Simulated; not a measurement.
**Molecular dynamics of Ba8Cu5Se2O12, charge -1**

Input file:

```yaml
accuracy: low
crystal:
  lattice:
    - [8.017435, 0.0, 0.0]
    - [0.0, 8.017435, 0.0]
    - [0.0, 0.0, 8.017435]
  atoms:
    - { symbol: Ba, position: [0.25, 0.75, 0.25] }
    - { symbol: Ba, position: [0.75, 0.25, 0.25] }
    - { symbol: Ba, position: [0.25, 0.25, 0.75] }
    - { symbol: Ba, position: [0.25, 0.25, 0.25] }
    - { symbol: Cu, position: [0.0, 0.5, 0.0] }
    - { symbol: Cu, position: [0.5, 0.0, 0.0] }
    - { symbol: Se, position: [0.0, 0.0, 0.0] }
    - { symbol: O, position: [0.5, 0.0, 0.25] }
    - { symbol: O, position: [0.0, 0.5, 0.25] }
    - { symbol: O, position: [0.25, 0.5, 0.0] }
    - { symbol: O, position: [0.25, 0.0, 0.5] }
    - { symbol: O, position: [0.5, 0.25, 0.0] }
    - { symbol: O, position: [0.0, 0.25, 0.5] }
    - { symbol: Ba, position: [0.75, 0.25, 0.75] }
    - { symbol: Ba, position: [0.25, 0.75, 0.75] }
    - { symbol: Ba, position: [0.75, 0.75, 0.25] }
    - { symbol: Ba, position: [0.75, 0.75, 0.75] }
    - { symbol: Cu, position: [0.5, 0.0, 0.5] }
    - { symbol: Cu, position: [0.0, 0.5, 0.5] }
    - { symbol: Cu, position: [0.5, 0.5, 0.0] }
    - { symbol: Se, position: [0.5, 0.5, 0.5] }
    - { symbol: O, position: [0.0, 0.5, 0.75] }
    - { symbol: O, position: [0.5, 0.0, 0.75] }
    - { symbol: O, position: [0.75, 0.0, 0.5] }
    - { symbol: O, position: [0.75, 0.5, 0.0] }
    - { symbol: O, position: [0.0, 0.75, 0.5] }
    - { symbol: O, position: [0.5, 0.75, 0.0] }
total_charge: -1
basis:
  ecutwfc: 420.0
kpoints:
  mp_grid: { grid: [1, 1, 1] }
hamiltonian:
  xc: pbe
scf:
  occupations: { method: fermi_dirac, width: 0.05 }
  lower_state_search: "off"
md:
  timestep: 1
  n_steps: 380
  ensemble: nvt_nose_hoover
  temperature: 900.0
  initial_velocities: maxwell_boltzmann
  seed: 39963
  nose_hoover: { tau: 200.0, chain_length: 5 }
```

Launched with:

```bash
$ dft run input.yaml --threads 2 --pin off --max-ram 5120MiB --backend cpu --events-out ev --progress --plain --runs-dir out
```

It starts from an unrelaxed structure (largest force component 2.08 eV/Å).

Output, in part (step lines):

```
md step     0: t =     0.00 fs  T =   900.0 K  F+E_penalty+E_count = -98476.39735093 eV  E_kin = 3.024684 eV  conserved = -98473.37266696 eV  (17 SCF iters)
md step     1: t =     1.00 fs  T =   888.3 K  F+E_penalty+E_count = -98476.35790427 eV  E_kin = 2.985277 eV  conserved = -98473.37262748 eV  (16 SCF iters)
md step     2: t =     2.00 fs  T =   876.1 K  F+E_penalty+E_count = -98476.31708905 eV  E_kin = 2.944500 eV  conserved = -98473.37259125 eV  (16 SCF iters)
md step     3: t =     3.00 fs  T =   863.8 K  F+E_penalty+E_count = -98476.27546920 eV  E_kin = 2.902919 eV  conserved = -98473.37255877 eV  (15 SCF iters)
md step     4: t =     4.00 fs  T =   851.3 K  F+E_penalty+E_count = -98476.23356528 eV  E_kin = 2.861056 eV  conserved = -98473.37252923 eV  (15 SCF iters)
md step     5: t =     5.00 fs  T =   838.9 K  F+E_penalty+E_count = -98476.19186764 eV  E_kin = 2.819405 eV  conserved = -98473.37250251 eV  (5 SCF iters)
md step     6: t =     6.00 fs  T =   826.7 K  F+E_penalty+E_count = -98476.15084906 eV  E_kin = 2.778439 eV  conserved = -98473.37247747 eV  (5 SCF iters)
md step     7: t =     7.00 fs  T =   814.9 K  F+E_penalty+E_count = -98476.11097457 eV  E_kin = 2.738629 eV  conserved = -98473.37245246 eV  (4 SCF iters)
[... lines left out ...]
md step   380: t =   380.00 fs  T =   862.6 K  F+E_penalty+E_count = -98474.97267255 eV  E_kin = 2.899120 eV  conserved = -98473.37194117 eV  (9 SCF iters)
```

The steps, from the saved trajectory:

```csv
time (fs),T (K),potential energy less start (eV),conserved less start (meV/atom)
0,900,0.000,0.00
12,766,0.453,0.01
24,704,0.661,-0.03
36,528,1.261,0.03
48,722,0.618,-0.04
60,535,1.264,0.01
72,481,1.463,0.02
84,728,0.660,-0.03
96,642,0.989,0.05
108,900,0.164,-0.05
120,706,0.870,0.02
132,570,1.368,0.03
144,721,0.906,0.00
156,794,0.725,-0.01
168,728,1.012,0.02
180,732,1.064,0.01
192,700,1.234,0.03
204,926,0.549,0.01
216,989,0.421,-0.03
228,743,1.316,0.03
240,658,1.659,0.01
252,538,2.107,0.03
264,717,1.553,0.02
276,856,1.142,-0.01
288,911,1.015,0.01
300,938,0.977,0.02
312,856,1.294,0.03
324,865,1.297,0.02
336,830,1.447,0.02
348,866,1.351,0.01
360,975,1.014,0.00
372,887,1.331,0.03
```

All steps were run. The conserved energy stayed within 0.054 meV per atom of its start (net change 0.027 meV per atom), so the integration is sound. A run of 0.38 ps of so small a system gives no equilibrium averages. Limits of this set-up: coarse k mesh, no spin, though dangling bonds at a vacancy may carry it, a small cell, in which the defect meets its images, low accuracy level, charged cell in a uniform background, uncorrected.

Mean squared displacements from the first frame to the last, about the centre of mass: Ba 0.05 Å², Cu 0.06 Å², Se 0.04 Å², O 0.14 Å².

Last frame:

```xyz
27
Lattice="8.0174 0.0000 0.0000 0.0000 8.0174 0.0000 0.0000 0.0000 8.0174" Properties=species:S:1:pos:R:3
Ba 2.009 6.205 2.064
Ba 6.092 2.002 2.183
Ba 1.963 1.886 5.975
Ba 1.769 1.931 2.229
Cu 0.198 3.757 -0.062
Cu 4.097 0.068 0.014
Se -0.151 -0.173 0.065
O 3.909 0.251 1.864
O -0.077 4.153 1.960
O 2.028 3.872 0.580
O 2.166 0.019 4.402
O 3.888 1.897 -0.014
O 0.017 2.203 4.038
Ba 6.201 2.065 5.773
Ba 1.906 6.054 5.791
Ba 5.948 6.025 1.999
Ba 6.122 6.029 5.829
Cu 4.110 -0.045 4.130
Cu 0.011 4.210 3.964
Cu 4.004 3.926 0.284
Se 3.880 4.075 3.930
O 0.347 4.017 6.080
O 4.549 -0.196 6.088
O 5.948 -0.163 3.621
O 6.078 3.778 -0.106
O -0.239 6.192 4.005
O 3.784 5.909 0.326
```

Run time: 11 min on 2 threads of Intel(R) Xeon(R) Platinum 8488C (Sapphire Rapids), on a shared host, peak memory 0.77 GiB.
